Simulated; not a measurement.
# CH5OSn radical: single points with varied inputs, part 2 of 2

Gaussian basis; the settings change from run to run. The steps go on from the part before.

## (9) B2GP-PLYP/def2-TZVPP

This run has the search for lower states set to full.

in.yaml reads:

```yaml
crystal:
  periodic: [false, false, false]
  atoms:
    - {symbol: C, position_ang: [-0.791684, 0.904908, -0.093624]}
    - {symbol: Sn, position_ang: [1.146441, -0.010185, 0.209257]}
    - {symbol: O, position_ang: [0.818818, -1.953689, 0.423264]}
    - {symbol: H, position_ang: [-0.666382, 1.947956, -0.384592]}
    - {symbol: H, position_ang: [-1.383395, 0.851420, 0.819297]}
    - {symbol: H, position_ang: [-1.294179, 0.356022, -0.892285]}
    - {symbol: H, position_ang: [2.088291, 0.004769, -1.241741]}
    - {symbol: H, position_ang: [0.174291, -2.158298, 1.104623]}
basis:
  gaussian: {orbitals: def2-TZVPP}
magnetization: {spin_polarized: true, initial_magnetization: 1}
hamiltonian: {xc: {name: B2GP-PLYP}}
scf: {lower_state_search: full}
output: {forces: true}
```

Launch:

```sh
$ dft run in.yaml --threads 4 --pin off --events-out ev --progress --plain --max-ram 10444MiB
```

The program printed:

```text
Functional definition: B2GP-PLYP
  name "B2GP-PLYP"
  cite "Karton, Tarnopolsky, Lamère, Schatz & Martin, J. Phys. Chem. A 112, 12868 (2008) doi:10.1021/jp801805p"
  cite "Becke, Phys. Rev. A 38, 3098 (1988) doi:10.1103/PhysRevA.38.3098"
  cite "Lee, Yang & Parr, Phys. Rev. B 37, 785 (1988) doi:10.1103/PhysRevB.37.785"
  parameter a = 0.65
  parameter c = 0.36
  exchange = (1 - a)*b88_x + a*exact_x
  correlation = (1 - c)*lyp_c + c*(mp2_os + mp2_ss)
1241 factors; integrals over basis functions are off by at most 1.0e-3 eV
mean field evaluation 1: about -8972.4747 eV, gradient 4.2e1 eV
mean field evaluation 2: about -8972.5592 eV, gradient 4.2e1 eV
mean field evaluation 4: about -8979.2596 eV, gradient 6.1e0 eV
mean field evaluation 8: about -8979.4509 eV, gradient 4.8e-1 eV
mean field evaluation 16: about -8979.4548 eV, gradient 2.2e-3 eV
mean field evaluation 32: about -8938.8162 eV, gradient 7.5e1 eV
mean field evaluation 64: about -8973.2150 eV, gradient 3.8e1 eV
mean field evaluation 96: about -8979.3212 eV, gradient 1.2e0 eV
mean field -8979.45484240 eV, -329.9888789651 hartree, gradient 2.3e-6 eV, S^2 0.755891; 3 other end points of the search recorded, 0 dependent functions left out
6 core orbitals not correlated: weight in the atoms' cores, before any rotation towards them, 1.000 or more for the frozen orbitals, at most 0.000 for the correlated occupied ones
reference -8979.45496611 eV, -329.9888835113 hartree; 15, 14 occupied and 161, 162 virtual orbitals, 1241 factors
second order -23.05109756 eV of doubles, -0.00000000 eV of singles
the calculation of the forces begins
Total energy: -8987.75336123 eV, -330.2938439071 hartree
Atom 0 at    -0.791684     0.904908    -0.093624 Å, force    -0.114656     0.062612    -0.029827 eV/Å
Atom 1 at     1.146441    -0.010185     0.209257 Å, force     0.045749     0.034568    -0.125369 eV/Å
Atom 2 at     0.818818    -1.953689     0.423264 Å, force    -0.061464    -0.042681     0.062799 eV/Å
Atom 3 at    -0.666382     1.947956    -0.384592 Å, force    -0.019863    -0.151542     0.043197 eV/Å
Atom 4 at    -1.383395     0.851420     0.819297 Å, force     0.090026     0.005348    -0.132139 eV/Å
Atom 5 at    -1.294179     0.356022    -0.892285 Å, force     0.075085     0.079180     0.119031 eV/Å
Atom 6 at     2.088291     0.004769    -1.241741 Å, force    -0.082459    -0.007372     0.127275 eV/Å
Atom 7 at     0.174291    -2.158298     1.104623 Å, force     0.067581     0.019887    -0.064967 eV/Å
Dipole moment:    -0.245984     0.371255     0.199020 e Å
```

Wall time 17 s (4 threads of Arm Neoverse V2, shared host); peak memory 0.94 GiB.

Largest force 0.161 eV/Å, dipole 2.34 D, ⟨S²⟩ 0.756.

## (10) r2SCAN/STO-3G

Set apart from the defaults: D4 dispersion, high accuracy.

in.yaml, as its differences from that of step 9:

```diff
@@ -12,6 +12,6 @@
 basis:
-  gaussian: {orbitals: def2-TZVPP}
+  gaussian: {orbitals: STO-3G}
 magnetization: {spin_polarized: true, initial_magnetization: 1}
-hamiltonian: {xc: {name: B2GP-PLYP}}
-scf: {lower_state_search: full}
+hamiltonian: {xc: {name: r2SCAN}, dispersion: d4}
+accuracy: high
 output: {forces: true}
```

The command is unchanged.

The program printed:

```text
Functional definition: r2SCAN
  name "r2SCAN"
  cite "Furness, Kaplan, Ning, Perdew & Sun, J. Phys. Chem. Lett. 11, 8208 (2020) doi:10.1021/acs.jpclett.0c02405"
  cite "Furness, Kaplan, Ning, Perdew & Sun, J. Phys. Chem. Lett. 11, 9248 (2020) doi:10.1021/acs.jpclett.0c03077"
  parent r2scan
  parameter k0 = 0.174
  parameter k1 = 0.065
  parameter a1 = 4.9479
  exchange = r2scan_x(k0 = k0, k1 = k1, a1 = a1)
  correlation = r2scan_c
816 factors; integrals over basis functions are off by at most 4.4e-9 eV
mean field evaluation 1: about -165450.3204 eV, gradient 1.4e1 eV
mean field evaluation 2: about -165438.5585 eV, gradient 4.3e1 eV
mean field evaluation 4: about -165451.8187 eV, gradient 1.4e0 eV
mean field evaluation 8: about -165451.7606 eV, gradient 4.4e-2 eV
mean field evaluation 16: about -165451.7606 eV, gradient 7.4e-6 eV
mean field -165451.76059203 eV, -6080.2400545258 hartree, gradient 4.7e-8 eV, S^2 0.751314; 0 other end points of the search recorded, 0 dependent functions left out
the calculation of the forces begins
reference -165451.76059311 eV, -6080.2400545655 hartree; 35, 34 occupied and 7, 8 virtual orbitals, 816 factors
Total energy: -165451.79055188 eV, -6080.2411555301 hartree
Atom 0 at    -0.791684     0.904908    -0.093624 Å, force     1.402563    -0.722528     0.030830 eV/Å
Atom 1 at     1.146441    -0.010185     0.209257 Å, force     0.012698    -0.337515    -0.469087 eV/Å
Atom 2 at     0.818818    -1.953689     0.423264 Å, force     2.766264     0.928429    -2.960025 eV/Å
Atom 3 at    -0.666382     1.947956    -0.384592 Å, force    -0.219316     0.150652    -0.077147 eV/Å
Atom 4 at    -1.383395     0.851420     0.819297 Å, force    -0.262083     0.082817     0.036697 eV/Å
Atom 5 at    -1.294179     0.356022    -0.892285 Å, force    -0.369532     0.151921    -0.099817 eV/Å
Atom 6 at     2.088291     0.004769    -1.241741 Å, force    -0.891093    -0.076198     0.988863 eV/Å
Atom 7 at     0.174291    -2.158298     1.104623 Å, force    -2.439500    -0.177578     2.549687 eV/Å
Dipole moment:    -0.122131     0.071007     0.232575 e Å
```

Run time: 4.2 s. Hardware: 4 threads of Arm Neoverse V2, shared host.

Largest force 4.156 eV/Å, dipole 1.31 D, ⟨S²⟩ 0.751.

## (11) All runs side by side

| level | charge | multiplicity | geometry | functions | energy (eV) | time |
| --- | --- | --- | --- | --- | --- | --- |
| B2GP-PLYP/def2-TZVPP | 0 | 2 | shaken | 182 | -8986.224 | 12 s |
| PBE/def2-mTZVPP | 0 | 2 | relaxed | 104 | -8993.904 | 1.2 s |
| B97M-V/def2-mTZVPP | -1 | 1 | relaxed | 104 | -8998.032 | 2.7 s |
| RPA/def2-mTZVPP | -1 | 1 | relaxed | 104 | -8975.366 | 1.4 s |
| rPW86-PBE/x2c-TZVPPall | 0 | 2 | relaxed | 192 | -171291.192 | 6 s |
| CAM-B3LYP/def2-mTZVPP | 0 | 2 | relaxed | 104 | -8995.974 | 1.9 s |
| wB97M-V/STO-3G | 0 | 2 | scaled | 42 | -165442.414 | 20 s |
| B2GP-PLYP/def2-TZVPP | 0 | 2 | relaxed | 182 | -8987.753 | 17 s |
| r2SCAN/STO-3G | 0 | 2 | relaxed | 42 | -165451.791 | 4.2 s |

## (12) Results

What follows sums up all 2 parts.

| quantity | value |
| --- | --- |
| runs | 9 |
| quickest | PBE/def2-mTZVPP, 1.2 s |
| slowest | wB97M-V/STO-3G, 20 s |
| spread of total energies, same state and geometry | 162303.4 eV |
| dipole, same state and geometry | 1.31 to 2.34 D |

wB97M-V/STO-3G took 17 times as long as PBE/def2-mTZVPP. The jobs differ in tasks and options as well as level. Total energies at one charge and spin differ by 162303 eV between levels, so only differences within one level mean anything. Some of these runs are scalar-relativistic and others not, which shifts the totals of all-electron atoms past neon by several eV an atom and more; core potentials, where a basis has them, take the core out of the total altogether. At the PBE0-D4/def2-TZVP geometry and in the same state, the sound runs without point charges leave forces up to 4.16 eV/Å (r2SCAN/STO-3G), against 9.2 eV/Å where the atoms were moved. At that geometry and state the dipole changes by 79 % between the lowest and highest value.
